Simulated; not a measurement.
# ZrO2: relaxation and properties

The task, for ZrO2: find the equilibrium cell, compute bands, density of states and charges and locate the band edges and the effective masses.

Computed with an electronic-structure code (DFT r2SCAN, scalar-relativistic, plane waves, PAW, unless a step's input says otherwise).

### 1 The structure to begin with

Symmetry: Pbca, No. 61, orthorhombic system. The conventional cell has a = 5.098 Å, b = 10.093 Å, c = 5.271 Å, α = 90.00°, β = 90.00°, γ = 90.00°. Zr (site symmetry 1) is surrounded by 7 O at 2.05 to 2.23 Å. Around O (site symmetry 1) lie 3 Zr at 2.05 to 2.19 Å. O (site symmetry 1) is surrounded by 4 Zr at 2.16 to 2.23 Å.

Structure file:

```
CELL_PARAMETERS angstrom
5.09813 0.00000 0.00000
0.00000 10.09309 0.00000
0.00000 0.00000 5.27144
ATOMIC_POSITIONS crystal
Zr 0.75305 0.38445 0.96590
Zr 0.24695 0.88445 0.53410
Zr 0.74695 0.61555 0.46590
Zr 0.25305 0.11555 0.03410
Zr 0.24695 0.61555 0.03410
Zr 0.75305 0.11555 0.46590
Zr 0.25305 0.38445 0.53410
Zr 0.74695 0.88445 0.96590
O 0.62781 0.28992 0.62529
O 0.37219 0.78992 0.87471
O 0.87219 0.71008 0.12529
O 0.12781 0.21008 0.37471
O 0.37219 0.71008 0.37471
O 0.62781 0.21008 0.12529
O 0.12781 0.28992 0.87471
O 0.87219 0.78992 0.62529
O 0.99746 0.47759 0.26123
O 0.00254 0.97759 0.23877
O 0.50254 0.52241 0.76123
O 0.49746 0.02241 0.73877
O 0.00254 0.52241 0.73877
O 0.99746 0.02241 0.76123
O 0.49746 0.47759 0.23877
O 0.50254 0.97759 0.26123
```

The structure comes from the Materials Project (structure only).

### 2 Probe: one point at the start

File input.yaml:

```yaml
crystal:
  lattice:
    - [5.09812992, 0.0, 0.0]
    - [0.0, 10.09309041, 0.0]
    - [0.0, 0.0, 5.2714405]
  atoms:
    - { symbol: Zr, position: [0.75305001, 0.38445084, 0.96589942] }
    - { symbol: Zr, position: [0.24694999, 0.88445084, 0.53410058] }
    - { symbol: Zr, position: [0.74694999, 0.61554916, 0.46589942] }
    - { symbol: Zr, position: [0.25305001, 0.11554916, 0.03410058] }
    - { symbol: Zr, position: [0.24694999, 0.61554916, 0.03410058] }
    - { symbol: Zr, position: [0.75305001, 0.11554916, 0.46589942] }
    - { symbol: Zr, position: [0.25305001, 0.38445084, 0.53410058] }
    - { symbol: Zr, position: [0.74694999, 0.88445084, 0.96589942] }
    - { symbol: O, position: [0.62780946, 0.28992049, 0.62528853] }
    - { symbol: O, position: [0.37219054, 0.78992049, 0.87471147] }
    - { symbol: O, position: [0.87219054, 0.71007951, 0.12528853] }
    - { symbol: O, position: [0.12780946, 0.21007951, 0.37471147] }
    - { symbol: O, position: [0.37219054, 0.71007951, 0.37471147] }
    - { symbol: O, position: [0.62780946, 0.21007951, 0.12528853] }
    - { symbol: O, position: [0.12780946, 0.28992049, 0.87471147] }
    - { symbol: O, position: [0.87219054, 0.78992049, 0.62528853] }
    - { symbol: O, position: [0.99745835, 0.47759205, 0.26122845] }
    - { symbol: O, position: [0.00254165, 0.97759205, 0.23877155] }
    - { symbol: O, position: [0.50254165, 0.52240795, 0.76122845] }
    - { symbol: O, position: [0.49745835, 0.02240795, 0.73877155] }
    - { symbol: O, position: [0.00254165, 0.52240795, 0.73877155] }
    - { symbol: O, position: [0.99745835, 0.02240795, 0.76122845] }
    - { symbol: O, position: [0.49745835, 0.47759205, 0.23877155] }
    - { symbol: O, position: [0.50254165, 0.97759205, 0.26122845] }
basis:
  ecutwfc: 500
kpoints:
  mp_grid: { grid: [4, 2, 4] }
hamiltonian:
  xc: r2scan
scf:
  occupations: { method: gaussian, width: 0.1 }
output:
  forces: true
  stress: true
  eigenvalues: true
```

On the command line:

```sh
> dft run input.yaml --threads 4 --pin off --max-ram 10240MiB --backend cpu --events-out ev --progress --plain --runs-dir out
```

Log (excerpt; [...] marks lines left out):

```text
Warning: RAYON_NUM_THREADS=4 ignored (pool sized by the plan → 4); use --threads N
[...]
Pseudopotentials: kind: paw
Pseudopotential: Zr, paw, valence charge 12, recommended cutoff 500 eV (meta_gga), Zr.paw
Pseudopotential: O, paw, valence charge 6, recommended cutoff 500 eV (meta_gga), O.paw
Functional definition: r2SCAN
[...]
Crystal: 24 atoms, lattice volume = 271.247 Å³
Basis set: ecut = 500 eV, 6925 PW (Γ), exchange–correlation on 160×300×160 points (64 copies of the dense FFT grid, shifted against one another)
Bands: 120, of which v1, the nominal top of the filled ones, is band 96 counted from 1 (95 counted from 0)
Symmetry: 8 space group operations
[...]
E sigma→0 (E₀):  -42705.498256 eV
Fermi energy:    12.934585 eV
[...]
--- Forces (eV/Å), atoms counted from 1 ---
  atom   1  Zr    -0.00926847    -0.00396897    -0.00563163
  atom   2  Zr     0.00926847    -0.00396897     0.00563163
  atom   3  Zr     0.00926847     0.00396897    -0.00563163
  atom   4  Zr    -0.00926847     0.00396897     0.00563163
  atom   5  Zr     0.00926847     0.00396897     0.00563163
  atom   6  Zr    -0.00926847     0.00396897    -0.00563163
  atom   7  Zr    -0.00926847    -0.00396897     0.00563163
  atom   8  Zr     0.00926847    -0.00396897    -0.00563163
[...]
--- Stress (GPa, compression-positive) ---
       -0.029799       0.000000       0.000000
        0.000000      -0.168901       0.000000
        0.000000       0.000000      -0.157083
  P = ⅓ Tr σ = -0.1186 GPa (-1.186 kbar)
--- Band table (eV; the first three rows and the last of 18) ---
[...]
```

Wall time 12 s (4 threads of Intel Xeon 6975P-C (Granite Rapids), shared host); peak memory 1.9 GiB.

From the probe: pressure -0.1 GPa, largest force 0.03 eV/Å, gap on this mesh 4.35 eV. By this gap the next run takes a mesh of 6×4×4 and a smearing of 0.02 eV.

### 3 Relaxing cell and atoms

Edit input.yaml of step 2 so:

```diff
@@ -33,3 +33,3 @@
 kpoints:
-  mp_grid: { grid: [4, 2, 4] }
+  mp_grid: { grid: [6, 4, 4] }
 hamiltonian:
@@ -37,3 +37,3 @@
 scf:
-  occupations: { method: gaussian, width: 0.1 }
+  occupations: { method: gaussian, width: 0.02 }
 output:
@@ -42 +42,6 @@
   eigenvalues: true
+relax:
+  adjacent_minimum: "off"
+  f_tol: 0.005
+  max_steps: 80
+  cell: { stress_tol: 0.05 }
```

On the command line:

```sh
> dft run input.yaml --threads 4 --pin off --max-ram 10240MiB --backend cpu --events-out ev --progress --plain --runs-dir out
```

Log:

```text
Warning: RAYON_NUM_THREADS=4 ignored (pool sized by the plan → 4); use --threads N
Engine: dft, x86_64-unknown-linux-gnu
[... 4 set-up lines as earlier in the session ...]
  parameter k0 = 0.174
  parameter k1 = 0.065
  parameter a1 = 4.9479
  exchange = r2scan_x(k0 = k0, k1 = k1, a1 = a1)
  correlation = r2scan_c
Crystal: 24 atoms, lattice volume = 271.247 Å³
Basis set: ecut = 500 eV, 6925 PW (Γ), exchange–correlation on 160×300×160 points (64 copies of the dense FFT grid, shifted against one another)
Bands: 120, of which v1, the nominal top of the filled ones, is band 96 counted from 1 (95 counted from 0)
[... 1 set-up line as earlier in the session ...]
Space group: Pbca (ITA 61), of the structure as read, at distance tolerance 6.5e-5 Å
k-points: 36 of 96
Non-local potential: Zr, projectors of the file, l = 0: 3, l = 1: 2, l = 2: 2, l = 3: 2
Non-local potential: O, projectors of the file, l = 0: 2, l = 1: 2, l = 2: 1
PAW form: soft (Blöchl's): semilocal exchange-correlation on the pseudo side does not see the compensation charge
PAW frozen core: Zr, regenerated for the run's functional (the file was generated under x = pbe(κ = 0.804, μ = 0.2195149727645171), c = pbe(β = 0.06672455060314922))
PAW frozen core: O, regenerated for the run's functional (the file was generated under x = pbe(κ = 0.804, μ = 0.2195149727645171), c = pbe(β = 0.06672455060314922))
PAW one-centre angular grid: Zr, 590 points (default); XC on 160 Gauss nodes
PAW one-centre angular grid: O, 302 points (default); XC on 160 Gauss nodes
Initial density: superposition of atomic densities (neutral atoms: chi_scale 0, normalization atom), corrected by the library's trained network
Initial wavefunctions: pseudopotential atomic-orbital guess
Functional: x = r2scan, c = r2scan; τ floored in thin density (d = 2e-4 eV/Å³)
SCF iter   1: F=—  HF=-42705.064754 eV  |F-HF|=—  |Δ(HF+E_count)|=         —  Δρ=1.51e-2  dr2=7.61e-1  dr2_τ=1.47e0  ethr=1.77e-3  ⟨swp⟩=5.9  Hψ=15328  notcnv=0  defer=261
preconditioner: auto → Resta (q_TF=auto, 2.576 Å⁻¹)  ε∞=3.8  [insulator: Δε(μ)=4.662 eV  Ē_g=17.775 eV  σ=0.020 eV  W_gap=1.00  n_scr=76 (ndim 8)  ℏωp=29.9 eV  f_vac=0.000  D(μ)=0.00/eV (n_scr^D=0)  ε∞_Penn≈3.8]
SCF iter   2: F=—  HF=-42705.501449 eV  |F-HF|=—  |Δ(HF+E_count)|=   4.37e-1  Δρ=6.87e-3  dr2=5.80e-2  dr2_τ=2.86e-2  ethr=3.96e-4  ⟨swp⟩=2.0  Hψ=7390  notcnv=0  defer=610
SCF iter   3: F=—  HF=-42705.498853 eV  |F-HF|=—  |Δ(HF+E_count)|=   2.60e-3  Δρ=2.91e-3  dr2=1.26e-2  dr2_τ=1.66e-3  ethr=3.02e-5  ⟨swp⟩=2.9  Hψ=7407  notcnv=0  defer=610
SCF iter   4: F=—  HF=-42705.498889 eV  |F-HF|=—  |Δ(HF+E_count)|=   3.56e-5  Δρ=6.68e-4  dr2=7.58e-4  dr2_τ=1.65e-4  ethr=6.58e-6  ⟨swp⟩=2.0  Hψ=6578  notcnv=0  defer=610
SCF iter   5: F=—  HF=-42705.498923 eV  |F-HF|=—  |Δ(HF+E_count)|=   3.34e-5  Δρ=2.20e-4  dr2=1.04e-4  dr2_τ=2.01e-5  ethr=3.95e-7  ⟨swp⟩=2.0  Hψ=6014  notcnv=0  defer=610
SCF iter   6: F=—  HF=-42705.498947 eV  |F-HF|=—  |Δ(HF+E_count)|=   2.45e-5  Δρ=5.50e-5  dr2=6.77e-6  dr2_τ=6.72e-7  ethr=5.40e-8  ⟨swp⟩=2.0  Hψ=5439  notcnv=0  defer=610
SCF iter   7: F=—  HF=-42705.498373 eV  |F-HF|=—  |Δ(HF+E_count)|=   5.74e-4  Δρ=1.37e-5  dr2=5.20e-7  dr2_τ=4.00e-8  ethr=3.52e-9  ⟨swp⟩=2.0  Hψ=7181  notcnv=0  defer=610
SCF iter   8: F=-42705.498373 eV  HF=-42705.498373 eV  |F-HF|=1.30e-9  |Δ(HF+E_count)|=   3.25e-8  Δρ=1.33e-6  dr2=4.77e-9  dr2_τ=8.87e-10  ethr=5.21e-11  ⟨swp⟩=11.4  Hψ=18732  notcnv=0
SCF 1 converged in 8 iterations: F = -42705.498373 eV  dr2 = 4.77e-9
relax step   1: F+E_penalty+E_count = -42705.49837274 eV  Δ(F+E_penalty+E_count) = +0.000e0 eV  max|allowed force component| = 2.299e-2 eV/Å  Δτ_max = 0.0000 Å  P = -0.119 GPa  Ω = 271.247 Å³  (8 SCF iters, dr2 threshold 1.00e-7 eV, accepted)
[... 13 lines left out ...]
relax step   2: F+E_penalty+E_count = -42705.49885193 eV  Δ(F+E_penalty+E_count) = -4.792e-4 eV  max|allowed force component| = 9.693e-3 eV/Å  Δτ_max = 0.0031 Å  P = +0.023 GPa  Ω = 271.154 Å³  energy of the carried Pulay correction = +7.449e-5 eV  (6 SCF iters, dr2 threshold 7.05e-8 eV, accepted)
[... 11 lines left out ...]
relax step   3: F+E_penalty+E_count = -42705.49893359 eV  Δ(F+E_penalty+E_count) = -8.166e-5 eV  max|allowed force component| = 5.467e-3 eV/Å  Δτ_max = 0.0016 Å  P = +0.028 GPa  Ω = 271.193 Å³  energy of the carried Pulay correction = +4.315e-5 eV  (6 SCF iters, dr2 threshold 1.91e-8 eV, accepted)
[... 9 lines left out ...]
relax step   4: F+E_penalty+E_count = -42705.49892659 eV  Δ(F+E_penalty+E_count) = +6.997e-6 eV  max|allowed force component| = 2.709e-3 eV/Å  Δτ_max = 0.0003 Å  P = -0.007 GPa  Ω = 271.230 Å³  energy of the carried Pulay correction = +1.318e-5 eV  (5 SCF iters, dr2 threshold 7.00e-9 eV, accepted)
[... 7 lines left out ...]
relax step   5: F+E_penalty+E_count = -42705.49890621 eV  Δ(F+E_penalty+E_count) = +2.039e-5 eV  max|allowed force component| = 2.703e-3 eV/Å  Δτ_max = 0.0000 Å  P = -0.007 GPa  Ω = 271.230 Å³  stress off target by 8.19e-3 GPa  SCF on the basis re-selected at this cell (its energy is not comparable with the rows above)  (4 SCF iters)
basis re-selected at this cell: Δ(F+E_penalty+E_count) = +2.039e-5 eV, ΔP = +0.000 GPa vs the last step (what re-selecting the basis moved, of the pressure what is left beyond the Pulay correction that the steps carried, after the strain that the cell walked since its last selection, with what the two solves' SCF thresholds leave and, on support functions, any second-order correction that the steps lacked; it is no measure of the basis error at this ecutwfc). This SCF's stress stands 8.19e-3 GPa from its target on what of the cell is left free (relax.cell.stress_tol is 5.00e-2 GPa) and its largest allowed force component is 2.70e-3 eV/Å (relax.f_tol is 5.00e-3 eV/Å): within both
SCF converged after 4 iterations
Free energy (F): -42705.498906 eV
Harris-Foulkes:  -42705.498906 eV  (|F-HF|=4.37e-11)
Internal energy: -42705.498906 eV  (E = F + TS)
E sigma→0 (E₀):  -42705.498906 eV
Fermi energy:    12.916979 eV
--- Per-component energies (eV) ---
  E_band       = -758.288465
  E_kinetic    = 5510.749784
  E_local      = -9409.186991  (includes V_loc(G=0)·N_el)
  E_nonlocal   = 1356.298254
  E_hartree    = 3103.962838
  E_xc         = -2443.185645
  E_vxc        = -3409.029581  (∫ρ·V_xc dr)
  E_paw        = -26316.566483  (= ΣΔE_a)
  E_vpaw       = -1222.471850  (= ΣTr[D̂ρ^β])
  E_aug_tail   = 0.016803  (compensation charges beyond the density's cutoff)
  E_vtau       = 207.409386  (kinetic-family band-sum trace: ∫τ·v_τ [+ j·A + Jᵃ·Aᵃ] dr)
  E_ewald      = -14505.758477
  E_core_change = -1.828988  (= ΣΔE_core)
  E_smearing   = -0.000000  (= −TS)
  E_closure    = -0.000000  (closes the sum)
  Σ components = -42705.498906   (vs F -42705.498906, Δ=0.00e0)
--- Forces (eV/Å), atoms counted from 1 ---
  atom   1  Zr    -0.00149472     0.00124296    -0.00270273
  atom   2  Zr     0.00149472     0.00124296     0.00270273
  atom   3  Zr     0.00149472    -0.00124296    -0.00270273
  atom   4  Zr    -0.00149472    -0.00124296     0.00270273
  atom   5  Zr     0.00149472    -0.00124296     0.00270273
  atom   6  Zr    -0.00149472    -0.00124296    -0.00270273
  atom   7  Zr    -0.00149472     0.00124296     0.00270273
  atom   8  Zr     0.00149472     0.00124296    -0.00270273
  atom   9  O      0.00089306     0.00216910     0.00138363
  atom  10  O     -0.00089306     0.00216910    -0.00138363
  atom  11  O     -0.00089306    -0.00216910     0.00138363
  atom  12  O      0.00089306    -0.00216910    -0.00138363
  atom  13  O     -0.00089306    -0.00216910    -0.00138363
  atom  14  O      0.00089306    -0.00216910     0.00138363
  atom  15  O      0.00089306     0.00216910    -0.00138363
  atom  16  O     -0.00089306     0.00216910     0.00138363
  atom  17  O      0.00131081     0.00079085     0.00111152
  atom  18  O     -0.00131081     0.00079085    -0.00111152
  atom  19  O     -0.00131081    -0.00079085     0.00111152
  atom  20  O      0.00131081    -0.00079085    -0.00111152
  atom  21  O     -0.00131081    -0.00079085    -0.00111152
  atom  22  O      0.00131081    -0.00079085     0.00111152
  atom  23  O      0.00131081     0.00079085    -0.00111152
  atom  24  O     -0.00131081     0.00079085     0.00111152
  max |Σ_I F_I| component: 2.60e-18 eV/Å
--- Stress (GPa, compression-positive) ---
       -0.006700       0.000000       0.000000
        0.000000      -0.006338       0.000000
        0.000000       0.000000      -0.008189
  P = ⅓ Tr σ = -0.0071 GPa (-0.071 kbar)
--- Band table (eV; the first three rows and the last of 36) ---
  k-point 0: bands = ["-38.2262", "-38.2062", "-38.1805", "-38.1608", "-38.1605", "-38.1603", "-38.1577", "-38.1573", "-16.1346", "-16.1299", "-16.1282", "-15.9825", "-15.9536", "-15.8484", "-15.7726", "-15.7459", "-15.7427", "-15.6588", "-15.6499", "-15.6077", "-15.5490", "-15.5482", "-15.5427", "-15.5360", "-15.5214", "-15.4877", "-15.4822", "-15.4428", "-15.4247", "-15.3816", "-15.3605", "-15.3502", "-7.8173", "-7.1709", "-6.8007", "-6.6288", "-6.5503", "-6.5243", "-6.4828", "-6.3701", "-6.2697", "-6.0169", "-5.9141", "-5.8771", "-5.8018", "-5.8011", "-5.6767", "-5.5257", "5.7250", "5.8304", "5.8583", "5.9763", "5.9931", "6.1603", "6.2840", "6.4045", "6.6585", "6.7140", "6.9020", "7.2273", "7.2649", "7.4442", "7.5601", "7.6339", "7.7105", "7.7573", "7.8275", "8.0058", "8.1364", "8.4300", "8.6024", "8.6306", "8.6804", "8.8224", "8.8952", "8.9404", "9.0223", "9.1124", "9.2103", "9.3650", "9.4406", "9.6763", "9.7110", "9.8460", "9.8909", "9.9481", "9.9485", "10.0806", "10.0815", "10.2210", "10.4188", "10.5165", "10.5949", "10.6739", "10.7523", "10.7665", "15.1793", "15.6889", "15.7669", "15.8362", "15.9553", "16.0001", "16.2183", "16.2262", "16.2709", "16.4967", "16.5034", "16.6427", "16.7300", "17.0203", "17.0413", "17.1891", "17.3058", "17.3368", "17.7810", "17.9091", "17.9286", "18.0411", "18.0424", "18.0680"]
[... 3 lines left out ...]
--- Relaxed structure (4 steps of the walk, 4 accepted, 1 SCFs on fresh bases) ---
  F+E_penalty+E_count = -42705.49890621 eV   max|allowed force component| = 2.703e-3 eV/Å   (the final SCF, on the basis selected at the relaxed cell)
  cell:  # Å, volume = 271.2302 Å³
    - [5.09928514714383, 0.0, 0.0]
    - [0.0, 10.092578013577272, 0.0]
    - [0.0, 0.0, 5.270194795291661]
  atoms:
    - { symbol: Zr, position: [0.752996386331672, 0.38443717606848327, 0.9658783329971123] }
    - { symbol: Zr, position: [0.24700361366832793, 0.8844371760684833, 0.5341216670028872] }
    - { symbol: Zr, position: [0.747003613668328, 0.6155628239315167, 0.4658783329971126] }
    - { symbol: Zr, position: [0.25299638633167204, 0.11556282393151665, 0.03412166700288719] }
    - { symbol: Zr, position: [0.24700361366832793, 0.6155628239315167, 0.03412166700288719] }
    - { symbol: Zr, position: [0.752996386331672, 0.11556282393151665, 0.4658783329971126] }
    - { symbol: Zr, position: [0.25299638633167204, 0.38443717606848327, 0.5341216670028872] }
    - { symbol: Zr, position: [0.747003613668328, 0.8844371760684833, 0.9658783329971123] }
    - { symbol: O, position: [0.6275916359790031, 0.2895918222127539, 0.625808054855989] }
    - { symbol: O, position: [0.3724083640209968, 0.7895918222127538, 0.8741919451440108] }
    - { symbol: O, position: [0.8724083640209968, 0.7104081777872462, 0.12580805485598925] }
    - { symbol: O, position: [0.12759163597900317, 0.21040817778724608, 0.37419194514401066] }
    - { symbol: O, position: [0.3724083640209968, 0.7104081777872462, 0.37419194514401066] }
    - { symbol: O, position: [0.6275916359790031, 0.21040817778724608, 0.12580805485598925] }
    - { symbol: O, position: [0.12759163597900317, 0.2895918222127539, 0.8741919451440108] }
    - { symbol: O, position: [0.8724083640209968, 0.7895918222127538, 0.625808054855989] }
    - { symbol: O, position: [0.9977788236256921, 0.47780037082028615, 0.2611878189338518] }
    - { symbol: O, position: [0.0022211763743077897, 0.9778003708202863, 0.2388121810661481] }
    - { symbol: O, position: [0.5022211763743076, 0.5221996291797136, 0.7611878189338515] }
    - { symbol: O, position: [0.49777882362569226, 0.022199629179713715, 0.738812181066148] }
    - { symbol: O, position: [0.0022211763743077897, 0.5221996291797136, 0.738812181066148] }
    - { symbol: O, position: [0.9977788236256921, 0.022199629179713715, 0.7611878189338515] }
    - { symbol: O, position: [0.49777882362569226, 0.47780037082028615, 0.2388121810661481] }
    - { symbol: O, position: [0.5022211763743076, 0.9778003708202863, 0.2611878189338518] }
```

Wall time 2.2 min (4 threads of Intel Xeon 6975P-C (Granite Rapids), shared host); peak memory 2.3 GiB.

The steps of the relaxation:

| step | energy from step 1 (eV/cell) | largest force component (eV/Å) | pressure (GPa) | volume (Å³) |
| --- | --- | --- | --- | --- |
| 1 | 0.0000 | 0.0230 | -0.12 | 271.25 |
| 2 | -0.0005 | 0.0097 | 0.02 | 271.15 |
| 3 | -0.0006 | 0.0055 | 0.03 | 271.19 |
| 4 | -0.0006 | 0.0027 | -0.01 | 271.23 |
| 5 | -0.0005 | 0.0027 | -0.01 | 271.23 |

Step 1 is the start. Step 5 repeats the geometry before it on a plane-wave basis chosen anew for that cell, so its energy need not be comparable with the rows above.

|  | before | after | change |
| --- | --- | --- | --- |
| a (Å) | 5.098 | 5.099 | 0.0 % |
| b (Å) | 10.093 | 10.093 | 0.0 % |
| c (Å) | 5.271 | 5.270 | 0.0 % |
| volume (Å³/atom) | 11.30 | 11.30 | 0.0 % |
| shortest distance (Å) | 2.052 | 2.050 | -0.1 % |
| space group (0.01 Å) | Pbca | Pbca | same |

Forces and stress were held to the start's 8 operations: a distortion of lower symmetry was not tested.

[end of part 1 of 3]
